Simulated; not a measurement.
# SiO2: Mo on a Si site, part 2 of 4

What does Mo on a Si site do to the electrons of SiO2? The defect is relaxed in a supercell and its densities are compared with the perfect crystal's.

DFT PBE, scalar-relativistic, plane waves, PAW. Earlier steps stand in the parts before.

## 3. Relaxing the defect cell


Changes to input.yaml since step 2:

```diff
@@ -6,3 +6,3 @@
   atoms:
-    - { symbol: Si, position: [0.658853, 0.158852, 0.317705] }
+    - { symbol: Mo, position: [0.6608488824, 0.1656333493, 0.3184797538], spin: 0.5 }
     - { symbol: Si, position: [0.158852, 0.658853, 0.317705] }
@@ -11,5 +11,5 @@
     - { symbol: Si, position: [0.783853, 0.466148, 0.0] }
-    - { symbol: Si, position: [0.283852, 0.966147, 0.0] }
+    - { symbol: Si, position: [0.2846485323, 0.9680611791, 0.0045532393] }
     - { symbol: Si, position: [0.283852, 0.466148, 0.5] }
-    - { symbol: Si, position: [0.783853, 0.966147, 0.5] }
+    - { symbol: Si, position: [0.784237046, 0.9750539389, 0.5021396458] }
     - { symbol: Si, position: [0.091148, 0.091148, 0.182295] }
@@ -18,6 +18,6 @@
     - { symbol: Si, position: [0.091148, 0.591148, 0.682295] }
-    - { symbol: Si, position: [0.716147, 0.033853, 0.0] }
+    - { symbol: Si, position: [0.7168841333, 0.0313091326, 0.0041370154] }
     - { symbol: Si, position: [0.216148, 0.533853, 0.0] }
     - { symbol: Si, position: [0.216148, 0.033853, 0.5] }
-    - { symbol: Si, position: [0.716147, 0.533853, 0.5] }
+    - { symbol: Si, position: [0.7211609875, 0.5309229416, 0.5037532144] }
     - { symbol: O, position: [0.08325, 0.035135, 0.316455] }
@@ -26,3 +26,3 @@
     - { symbol: O, position: [0.08325, 0.535135, 0.816455] }
-    - { symbol: O, position: [0.660135, 0.34368, 0.451885] }
+    - { symbol: O, position: [0.6649761599, 0.3466978291, 0.4590090835], spin: 0.5 }
     - { symbol: O, position: [0.160135, 0.84368, 0.451885] }
@@ -30,3 +30,3 @@
     - { symbol: O, position: [0.660135, 0.84368, 0.951885] }
-    - { symbol: O, position: [0.46868, 0.016795, 0.183545] }
+    - { symbol: O, position: [0.4700505003, 0.0195647916, 0.1814030898], spin: 0.5 }
     - { symbol: O, position: [0.96868, 0.516795, 0.183545] }
@@ -38,3 +38,3 @@
     - { symbol: O, position: [0.641795, 0.95825, 0.548115] }
-    - { symbol: O, position: [0.79175, 0.108205, 0.451885] }
+    - { symbol: O, position: [0.7962164558, 0.112341703, 0.456509587], spin: 0.5 }
     - { symbol: O, position: [0.29175, 0.608205, 0.451885] }
@@ -42,3 +42,3 @@
     - { symbol: O, position: [0.79175, 0.608205, 0.951885] }
-    - { symbol: O, position: [0.714865, 0.16675, 0.183545] }
+    - { symbol: O, position: [0.7162247351, 0.1690608934, 0.1823926804], spin: 0.5 }
     - { symbol: O, position: [0.214865, 0.66675, 0.183545] }
@@ -54,2 +54,4 @@
     - { symbol: O, position: [0.233205, 0.78132, 0.816455] }
+magnetization:
+  spin_polarized: true
 basis:
@@ -67,5 +69,10 @@
   stress: false
-  eigenvalues: true
+  eigenvalues: false
   bader: false
-  write_density: true
+  write_density: false
   volumetric_format: npy
+  populations: true
+relax:
+  adjacent_minimum: "off"
+  max_steps: 30
+  f_tol: 0.05
```

Launch:

```sh
$ dft run input.yaml --threads 4 --pin off --max-ram 10240MiB --backend cpu --events-out ev --progress --plain --runs-dir out
```

The log of the run:

```text
settings of this run that can trade accuracy for cost: output.eigenvalues: false. Do not mix this run's numbers with those of runs without the same settings; the input reference describes each key
Warning: RAYON_NUM_THREADS=4 ignored (pool sized by the plan → 4); use --threads N
Engine: dft, x86_64-unknown-linux-gnu
Pseudopotentials: kind: paw
Pseudopotential: Mo, paw, valence charge 14, recommended cutoff 420 eV (normal), Mo.paw
Pseudopotential: Si, paw, valence charge 4, recommended cutoff 420 eV (normal), Si.paw
Pseudopotential: O, paw, valence charge 6, recommended cutoff 420 eV (normal), O.paw
Functional definition: PBE
  parameter kappa = 0.804
  parameter beta = 0.06672455060314922
  exchange = pbe_x(kappa = kappa, mu = beta*pi^2/3)
  correlation = pbe_c(beta = beta)
Crystal: 48 atoms, lattice volume = 629.216 Å³
Basis set: ecut = 420 eV, 12345 PW (Γ), exchange–correlation on 128×128×128 points (8 copies of the dense FFT grid, shifted against one another)
Bands: 183, of which v1, the nominal top of the filled ones, is band 133 counted from 1 (132 counted from 0)
Symmetry: 1 space group operations
Space group: P1 (ITA 1), of the structure as read, at distance tolerance 8.6e-5 Å
Magnetic group: BNS 1.1 (UNI 1), of the structure as read, at distance tolerance 8.6e-5 Å
k-points: 8
Non-local potential: Mo, projectors of the file, l = 0: 3, l = 1: 2, l = 2: 2, l = 3: 1
Non-local potential: Si, projectors of the file, l = 0: 2, l = 1: 2, l = 2: 2
Non-local potential: O, projectors of the file, l = 0: 2, l = 1: 2, l = 2: 1
PAW form: soft (Blöchl's): semilocal exchange-correlation on the pseudo side does not see the compensation charge
PAW one-centre angular grid: Mo, 590 points (default); XC on 64 Gauss nodes
PAW one-centre angular grid: Si, 110 points (default); XC on 64 Gauss nodes
PAW one-centre angular grid: O, 110 points (default); XC on 64 Gauss nodes
Initial density: superposition of atomic densities (chi_scale 0.1, normalization cell, long waves kept (reshape's long-wave potential 0.19 eV rms))
Starting moments: Σ|m| = 2.5 μB on 5 of 48 sites
Initial wavefunctions: pseudopotential atomic-orbital guess
Functional: x = pbe(κ = 0.804, μ = 0.2195149727645171), c = pbe(β = 0.06672455060314922)
SCF iter   1: F=—  HF=-32694.266308 eV  |F-HF|=—  |Δ(HF+E_count)|=         —  Δρ=6.27e-2 (↑6.04e-2 ↓6.27e-2)  dr2=8.46e1  dr2_m=5.86e-1  M=1.407 μB ∫|m|=1.431 μB  β_m=0.30  ethr=3.10e-3  ⟨swp⟩=6.0  Hψ=12909  notcnv=0  defer=200
Mixer restart at iter 1: flushing history
preconditioner: auto → Kerker (q_TF=auto, 2.364 Å⁻¹)  [metal: Δε(μ)=0.006 eV  Ē_g=13.671 eV  σ=0.050 eV  W_gap=0.07  n_scr=152 (ndim 8)  ℏωp=20.6 eV  f_vac=0.040  D(μ)=12.37/eV (n_scr^D=62)]
spin=Collinear: Kerker preconditioning applied to the charge; magnetization (m = ρ↑ − ρ↓) channel mixes plain (no charge-response kernel on spin).
SCF iter   2: F=—  HF=-32686.364300 eV  |F-HF|=—  |Δ(HF+E_count)|=    7.90e0  Δρ=3.58e-2 (↑3.37e-2 ↓3.58e-2)  dr2=2.80e1  dr2_m=3.67e-1  M=1.585 μB ∫|m|=1.607 μB  β_m=0.47  ethr=3.10e-3  ⟨swp⟩=2.0  Hψ=5393  notcnv=0  defer=678
SCF iter   3: F=—  HF=-32690.907215 eV  |F-HF|=—  |Δ(HF+E_count)|=    4.54e0  Δρ=1.45e-2 (↑1.45e-2 ↓1.41e-2)  dr2=3.81e0  dr2_m=1.28e-1  M=1.950 μB ∫|m|=1.976 μB  β_m=0.74  ethr=3.10e-3  ⟨swp⟩=3.0  Hψ=5425  notcnv=0  defer=689
SCF iter   4: F=—  HF=-32692.159811 eV  |F-HF|=—  |Δ(HF+E_count)|=    1.25e0  Δρ=2.94e-3 (↑2.94e-3 ↓2.65e-3)  dr2=4.37e-1  dr2_m=4.31e-3  M=2.000 μB ∫|m|=2.049 μB  β_m=0.87  ethr=1.43e-3  ⟨swp⟩=3.1  Hψ=5491  notcnv=0  defer=698
SCF iter   5: F=—  HF=-32692.271655 eV  |F-HF|=—  |Δ(HF+E_count)|=   1.12e-1  Δρ=1.38e-3 (↑1.38e-3 ↓1.26e-3)  dr2=1.12e-1  dr2_m=1.88e-4  M=2.000 μB ∫|m|=2.050 μB  β_m=0.93  ethr=1.64e-4  ⟨swp⟩=3.6  Hψ=5414  notcnv=0  defer=687
preconditioner: auto → Resta (q_TF=auto, 2.364 Å⁻¹)  ε∞=3.1  [insulator: Δε(μ)=0.207 eV  Ē_g=16.550 eV  σ=0.050 eV  W_gap=1.00  n_scr=152 (ndim 8)  ℏωp=23.8 eV  f_vac=0.138  D(μ)=0.06/eV (n_scr^D=0)  ε∞_Penn≈3.1]
spin=Collinear: Resta preconditioning applied to the charge; magnetization (m = ρ↑ − ρ↓) channel mixes plain (no charge-response kernel on spin).
SCF iter   6: F=—  HF=-32692.291775 eV  |F-HF|=—  |Δ(HF+E_count)|=         —  Δρ=1.07e-3 (↑1.07e-3 ↓7.68e-4)  dr2=1.62e-2  dr2_m=7.51e-4  M=1.931 μB ∫|m|=1.981 μB  β_m=0.93  ethr=4.22e-5  ⟨swp⟩=2.0  Hψ=4809  notcnv=0  defer=711
Mixer restart at iter 6: flushing history
SCF iter   7: F=—  HF=-32692.294382 eV  |F-HF|=—  |Δ(HF+E_count)|=   2.61e-3  Δρ=8.21e-4 (↑8.21e-4 ↓7.46e-4)  dr2=1.26e-2  dr2_m=1.73e-4  M=1.956 μB ∫|m|=2.003 μB  β_m=0.75  ethr=6.10e-6  ⟨swp⟩=2.0  Hψ=5364  notcnv=0  defer=711
SCF iter   8: F=—  HF=-32692.291788 eV  |F-HF|=—  |Δ(HF+E_count)|=   2.59e-3  Δρ=1.90e-4 (↑1.90e-4 ↓1.51e-4)  dr2=7.68e-4  dr2_m=2.57e-5  M=1.939 μB ∫|m|=1.987 μB  β_m=0.88  ethr=4.75e-6  ⟨swp⟩=2.0  Hψ=5040  notcnv=0  defer=711
SCF iter   9: F=—  HF=-32692.292102 eV  |F-HF|=—  |Δ(HF+E_count)|=   3.14e-4  Δρ=1.18e-4 (↑1.18e-4 ↓8.92e-5)  dr2=2.07e-4  dr2_m=7.84e-6  M=1.934 μB ∫|m|=1.983 μB  β_m=0.71  ethr=2.89e-7  ⟨swp⟩=2.0  Hψ=4556  notcnv=0  defer=711
SCF iter  10: F=—  HF=-32692.292092 eV  |F-HF|=—  |Δ(HF+E_count)|=   1.03e-5  Δρ=1.40e-5 (↑1.40e-5 ↓1.40e-5)  dr2=3.51e-6  dr2_m=1.28e-7  M=1.936 μB ∫|m|=1.984 μB  β_m=0.77  ethr=7.77e-8  ⟨swp⟩=2.1  Hψ=5164  notcnv=0  defer=711
SCF iter  11: F=-32692.292094 eV  HF=-32692.292096 eV  |F-HF|=1.76e-6  |Δ(HF+E_count)|=   4.21e-6  Δρ=1.26e-5 (↑1.26e-5 ↓5.62e-6)  dr2=3.35e-6  dr2_m=1.53e-7  M=1.935 μB ∫|m|=1.984 μB  ethr=1.32e-9  ⟨swp⟩=1.0  Hψ=8025  notcnv=0
SCF 1 converged in 11 iterations: F = -32692.292094 eV  dr2 = 3.35e-6
relax step   1: F+E_penalty+E_count = -32692.29209440 eV  Δ(F+E_penalty+E_count) = +0.000e0 eV  max|allowed force component| = 1.557e1 eV/Å  Δτ_max = 0.0000 Å  (11 SCF iters, dr2 threshold 6.25e-5 eV, accepted)
[... 14 lines left out ...]
relax step   2: F+E_penalty+E_count = -32698.16343070 eV  Δ(F+E_penalty+E_count) = -5.871e0 eV  max|allowed force component| = 3.895e0 eV/Å  Δτ_max = 0.1930 Å  (7 SCF iters, dr2 threshold 1.00e-4 eV, accepted)
[... 10 lines left out ...]
relax step   3: F+E_penalty+E_count = -32699.26389643 eV  Δ(F+E_penalty+E_count) = -1.100e0 eV  max|allowed force component| = 1.381e0 eV/Å  Δτ_max = 0.2000 Å  (6 SCF iters, dr2 threshold 1.00e-4 eV, accepted)
[... 10 lines left out ...]
relax step   4: F+E_penalty+E_count = -32699.44838567 eV  Δ(F+E_penalty+E_count) = -1.845e-1 eV  max|allowed force component| = 1.846e-1 eV/Å  Δτ_max = 0.1336 Å  (7 SCF iters, dr2 threshold 1.00e-4 eV, accepted)
[... 12 lines left out ...]
relax step   5: F+E_penalty+E_count = -32699.45295437 eV  Δ(F+E_penalty+E_count) = -4.569e-3 eV  max|allowed force component| = 1.191e-1 eV/Å  Δτ_max = 0.0504 Å  (9 SCF iters, accepted)
[... 10 lines left out ...]
relax step   6: F+E_penalty+E_count = -32699.45649474 eV  Δ(F+E_penalty+E_count) = -3.540e-3 eV  max|allowed force component| = 2.451e-2 eV/Å  Δτ_max = 0.0306 Å  (7 SCF iters, accepted)
SCF converged after 7 iterations
Magnetization: 2.0000 μB (134.0000 up, 132.0000 down)
Absolute magnetization: 2.0826 μB (∫|ρ↑−ρ↓|, with the PAW one-centre terms)
Spin contamination: 0.0050 ħ² per cell (⟨S²⟩ above its minimum at these occupations)
Per-site moments (μB) at R_I (Å): [(0.9375175440353223, 0.7835477929690241), (3.6256587161723437e-6, 0.6691124574906399), (9.144023019728007e-5, 0.670629536264978), (9.127077958928534e-5, 0.670590510397692), (4.448088470567149e-6, 0.6696558988263954), (0.003793891995288255, 0.6691842905969742), (2.721477374122301e-6, 0.6695563196536013), (0.003104280264535534, 0.6703179093831337), (3.3624995880423715e-5, 0.6697823740236695), (0.0001307708847527259, 0.6707786564905681), (0.00011258928042937626, 0.6682581278869786), (0.00011281860106111684, 0.6682354802364), (0.0037690789344212664, 0.6691969200473673), (4.643196366615597e-6, 0.6696186281944625), (2.8165497679265057e-6, 0.6696206504025817), (0.0030885183278004003, 0.670164745060456), (6.733864161513842e-5, 0.6703117629720937), (0.0003694200880438086, 0.670164745060456), (0.0009052371343259137, 0.6682581278869786), (5.924901971637473e-5, 0.6699285224085789), (0.03881813028910873, 0.6734235434278406), (1.540329320696995e-5, 0.6691241832160372), (0.00011637095581728267, 0.670629536264978), (0.0008234134321255357, 0.6716930889389893), (0.06012883499274938, 0.6691842905969742), (4.2811506390196364e-5, 0.6696558988263954), (-0.0002617960927290187, 0.6714492460935783), (0.00024941220230585183, 0.6710045193913475), (0.0001004733173849569, 0.6708021089484563), (0.0009681706824412134, 0.6697823740236695), (5.794082659243792e-5, 0.6702074861418705), (0.0009206072221626083, 0.6697779911169448), (0.03860994167437258, 0.673325939359786), (1.562278629976396e-5, 0.6691124574906399), (0.0008239010071729256, 0.6716089175356256), (0.00011343019885302192, 0.670590510397692), (0.05952272502106019, 0.6691969200473673), (4.252552071182095e-5, 0.6696186281944625), (0.000250500886482207, 0.670976823785329), (-0.00023859177217271037, 0.6713790651467582), (0.000930960273617375, 0.6698077784721373), (0.00010185786377289648, 0.6707786564905681), (5.917094044636413e-5, 0.6701392947712574), (0.0009233583082133276, 0.6698378015130265), (7.270935832032787e-5, 0.6702321985322883), (0.0003859808164956553, 0.6703179093831337), (5.767148653469293e-5, 0.6699775404569696), (0.0008918554819006333, 0.6682354802364)]
Free energy (F): -32699.456495 eV
Harris-Foulkes:  -32699.456495 eV  (|F-HF|=2.29e-9)
Internal energy: -32699.456495 eV  (E = F + TS)
E sigma→0 (E₀):  -32699.456495 eV
Fermi energy:    6.556908 eV
--- Per-component energies (eV) ---
  E_band       = -1369.292304
  E_kinetic    = 6821.232264
  E_local      = -17733.364870  (includes V_loc(G=0)·N_el)
  E_nonlocal   = 2042.869481
  E_hartree    = 6416.326107
  E_xc         = -3393.804955
  E_vxc        = -3971.701869  (∫ρ·V_xc dr)
  E_paw        = -15983.278313  (= ΣΔE_a)
  E_vpaw       = -1361.058812  (= ΣTr[D̂ρ^β])
  E_aug_tail   = 0.082288  (compensation charges beyond the density's cutoff)
  E_ewald      = -10869.518496
  E_smearing   = -0.000000  (= −TS)
  E_closure    = 0.000000  (closes the sum)
  Σ components = -32699.456495   (vs F -32699.456495, Δ=0.00e0)
--- Forces (eV/Å), atoms counted from 1 ---
  atom   1  Mo     0.02451249     0.01891179     0.00785428
  atom   2  Si    -0.00171110     0.00297897    -0.00103709
  atom   3  Si    -0.00081200     0.00852270    -0.00660143
  atom   4  Si     0.01305669    -0.00379161     0.00907653
  atom   5  Si     0.00736500    -0.00079537     0.00501079
  atom   6  Si    -0.00261734    -0.00247315    -0.00368419
  atom   7  Si     0.00030106    -0.00015082    -0.00458499
  atom   8  Si    -0.00074225     0.01544391    -0.00438717
  atom   9  Si    -0.00157085    -0.00023816     0.00068028
  atom  10  Si     0.00131624     0.00411462    -0.00243690
  atom  11  Si     0.00060400    -0.00333234     0.00003887
  atom  12  Si    -0.00696540    -0.00071195     0.00140432
  atom  13  Si    -0.00815583     0.00027318     0.00121629
  atom  14  Si     0.00141909     0.00632145    -0.00119916
  atom  15  Si    -0.00262969    -0.00722248     0.00083974
  atom  16  Si     0.01365107     0.00150538    -0.00672978
  atom  17  O     -0.00020560     0.00438673     0.00176426
  atom  18  O     -0.00129766    -0.00604954     0.00379809
  atom  19  O     -0.00355529    -0.00260416     0.00216851
  atom  20  O      0.00096613    -0.00146235    -0.00154626
  atom  21  O     -0.02224861    -0.00177208    -0.00620739
  atom  22  O     -0.00023336     0.00166635     0.00161482
  atom  23  O      0.00039650    -0.00235996     0.00116496
  atom  24  O      0.00552350     0.00017777    -0.00607975
  atom  25  O     -0.00883606    -0.00230029    -0.01083779
  atom  26  O      0.00098502    -0.00053647    -0.00042304
  atom  27  O      0.00011189    -0.01626951    -0.00073519
  atom  28  O     -0.00480339     0.00321157    -0.00334904
  atom  29  O     -0.00231204    -0.00066098    -0.00179193
  atom  30  O      0.00256402    -0.00171870    -0.00208143
  atom  31  O      0.00078454     0.00157483    -0.00288717
  atom  32  O      0.00821871    -0.00294988    -0.00019322
  atom  33  O     -0.00213988    -0.01474106     0.01134596
  atom  34  O      0.00156223    -0.00277823     0.00057518
  atom  35  O      0.00108872     0.00479048     0.00638612
  atom  36  O     -0.00257057     0.00429322    -0.00481988
  atom  37  O      0.00515405    -0.00471043     0.00237977
  atom  38  O      0.00116670     0.00022065     0.00013993
  atom  39  O      0.00295766    -0.00125672     0.00323379
  atom  40  O     -0.01685764    -0.00004831     0.00446099
  atom  41  O     -0.00098755     0.00026358     0.00065027
  atom  42  O     -0.00131690    -0.00330288     0.00069702
  atom  43  O      0.00062478    -0.00001475     0.00557074
  atom  44  O     -0.00146979     0.00603602     0.00143239
  atom  45  O      0.00368411     0.00014195    -0.00026891
  atom  46  O     -0.00149936     0.00032804    -0.00051305
  atom  47  O     -0.00385771     0.00171655    -0.00017684
  atom  48  O      0.00137309    -0.00263299    -0.00092845
  max |Σ_I F_I| component: 8.60e-6 eV/Å
--- Relaxed structure (6 steps of the walk, 6 accepted, 0 SCFs on fresh bases) ---
  F+E_penalty+E_count = -32699.45649474 eV   max|allowed force component| = 2.451e-2 eV/Å
  atoms:
    - { symbol: Mo, position: [0.6690485318847867, 0.16926572873675827, 0.33720688090444284] }
    - { symbol: Si, position: [0.15491929690325515, 0.6549853420037908, 0.30970324170333685] }
    - { symbol: Si, position: [0.1731133906553372, 0.1563265455787357, 0.8251146263249762] }
    - { symbol: Si, position: [0.6524640424311565, 0.6692970074084272, 0.8252168517764025] }
    - { symbol: Si, position: [0.7776800481040028, 0.4678554499349002, -0.0009664538699146463] }
    - { symbol: Si, position: [0.2787401299960062, 0.9568888563667041, -0.006367971954491847] }
    - { symbol: Si, position: [0.27836990864070393, 0.46663269745229274, 0.4966967150420112] }
    - { symbol: Si, position: [0.8082789641380724, 0.9670953912833031, 0.5123472615401358] }
    - { symbol: Si, position: [0.09149341054551617, 0.0914159231439724, 0.18251526045660932] }
    - { symbol: Si, position: [0.5952767128614171, 0.5956000174250515, 0.19005597409809252] }
    - { symbol: Si, position: [0.5929318976009312, 0.09018936596017745, 0.6740021304303515] }
    - { symbol: Si, position: [0.08152227176537451, 0.5842616343420625, 0.6743576138359694] }
    - { symbol: Si, position: [0.7154760192681886, 0.037110916346496936, -0.006575371707177591] }
    - { symbol: Si, position: [0.22180592651798794, 0.5317291882235256, -0.0007200412526845723] }
    - { symbol: Si, position: [0.21839557961883577, 0.030206126392814656, 0.4964516246415861] }
    - { symbol: Si, position: [0.7044070674444823, 0.5461097041447288, 0.5123696964500357] }
    - { symbol: O, position: [0.08238177028964602, 0.03675852054000625, 0.31793668601052555] }
    - { symbol: O, position: [0.5775015402270456, 0.5458558975099584, 0.3250542389105194] }
    - { symbol: O, position: [0.5819964772179951, 0.020284268498891644, 0.7963991295566474] }
    - { symbol: O, position: [0.085071915796793, 0.5279940259050525, 0.8129223812694306] }
    - { symbol: O, position: [0.6300504820786789, 0.3638634630273547, 0.47649709720512823] }
    - { symbol: O, position: [0.15625544421917215, 0.8393954269484636, 0.4453254513220972] }
    - { symbol: O, position: [0.17093712209046427, 0.3415210418794875, 0.9544519692746708] }
    - { symbol: O, position: [0.6586289554606926, 0.8552023701472469, 0.9665019385330317] }
    - { symbol: O, position: [0.45724462339338484, -0.017530037267875054, 0.166400056990414] }
    - { symbol: O, position: [0.9643978322876865, 0.5132741562447987, 0.17698318282146291] }
    - { symbol: O, position: [0.9859859993341271, 0.007572659921704555, 0.6987434133058327] }
    - { symbol: O, position: [0.46132256087555334, 0.5267237235838317, 0.6892846740978154] }
    - { symbol: O, position: [0.6396029801180864, 0.45568649588102983, 0.05261551942961597] }
    - { symbol: O, position: [0.13756413710544813, 0.9551268560462579, 0.044756588491897786] }
    - { symbol: O, position: [0.12850965367909706, 0.45280898216592724, 0.5339510749794174] }
    - { symbol: O, position: [0.6539250256202823, 0.9701148267228126, 0.5435622096153255] }
    - { symbol: O, position: [0.8467673053770788, 0.11410767362872451, 0.4773568588186884] }
    - { symbol: O, position: [0.2891198297909249, 0.6062808185480785, 0.44549244769222784] }
    - { symbol: O, position: [0.3082715121494731, 0.11157411807929374, 0.9661749580358702] }
    - { symbol: O, position: [0.7840291720901792, 0.6132221640853207, 0.9542043521633301] }
    - { symbol: O, position: [0.7099710560103341, 0.18471922338314647, 0.1661390995923178] }
    - { symbol: O, position: [0.21313133441292867, 0.6641299628875825, 0.17734920853555972] }
    - { symbol: O, position: [0.22807140348429975, 0.16293012334329468, 0.6889817872795369] }
    - { symbol: O, position: [0.7131185182751029, 0.6918354512153295, 0.6988555106295598] }
    - { symbol: O, position: [0.9077378799690856, 0.08982351358839358, 0.04438736974584889] }
    - { symbol: O, position: [0.4133287234061163, 0.5978102430181329, 0.05264439728258721] }
    - { symbol: O, position: [0.4054548855366217, 0.0810323683639295, 0.5335727231077064] }
    - { symbol: O, position: [0.8900520310190929, 0.5737550455578206, 0.5437338161059154] }
    - { symbol: O, position: [0.23593345569288893, 0.28158345747968766, 0.31825215024105297] }
    - { symbol: O, position: [0.7479688615884791, 0.7803235385022564, 0.3246175209101173] }
    - { symbol: O, position: [0.7277138707384063, 0.28514850684716087, 0.8125731145336235] }
    - { symbol: O, position: [0.21499787488878114, 0.7764689775731587, 0.7966833444925452] }
--- Löwdin populations: 48 sites ---
  site symbol       q [e]    m [muB]
     0     Mo     12.5001     1.6180
     1     Si      2.2103     0.0001
     2     Si      2.2177     0.0007
     3     Si      2.2178     0.0007
     4     Si      2.2106     0.0003
     5     Si      2.2480     0.0118
     6     Si      2.2136     0.0003
     7     Si      2.2510     0.0068
     8     Si      2.2143     0.0000
     9     Si      2.2138     0.0005
    10     Si      2.2166     0.0005
    11     Si      2.2169     0.0005
    12     Si      2.2481     0.0117
    13     Si      2.2105     0.0003
    14     Si      2.2137     0.0003
    15     Si      2.2511     0.0067
    16      O      6.7816     0.0000
    17      O      6.7824     0.0005
    18      O      6.7829     0.0010
    19      O      6.7868     0.0001
    20      O      6.6901     0.0554
    21      O      6.7845     0.0000
    22      O      6.7834     0.0001
    23      O      6.7824     0.0011
    24      O      6.6856     0.0867
    25      O      6.7842     0.0000
    26      O      6.7798    -0.0003
    27      O      6.7816     0.0002
    28      O      6.7803     0.0000
    29      O      6.7838     0.0013
    30      O      6.7836     0.0000
    31      O      6.7848     0.0013
    32      O      6.6900     0.0552
    33      O      6.7845     0.0000
    34      O      6.7825     0.0011
    35      O      6.7833     0.0001
    36      O      6.6856     0.0858
    37      O      6.7842     0.0000
    38      O      6.7816     0.0002
    39      O      6.7798    -0.0003
    40      O      6.7838     0.0012
    41      O      6.7802     0.0000
    42      O      6.7836     0.0000
    43      O      6.7849     0.0013
    44      O      6.7815     0.0000
    45      O      6.7823     0.0005
    46      O      6.7868     0.0001
    47      O      6.7828     0.0010
  spilling = 0.013048 (of n_electrons = 266.000000)
settings of this run that can trade accuracy for cost: output.eigenvalues: false. Do not mix this run's numbers with those of runs without the same settings; the input reference describes each key
```

It took 79 s on 4 threads of AMD EPYC 9R45 (Zen 5), shared host; peak memory 3.3 GiB.

```csv
step,energy from step 1 (eV),largest force component (eV/Å)
1,0.000,15.571
2,-5.871,3.895
3,-6.972,1.381
4,-7.156,0.185
5,-7.161,0.119
6,-7.164,0.025
```

(Part 2 of 4 ends here.)
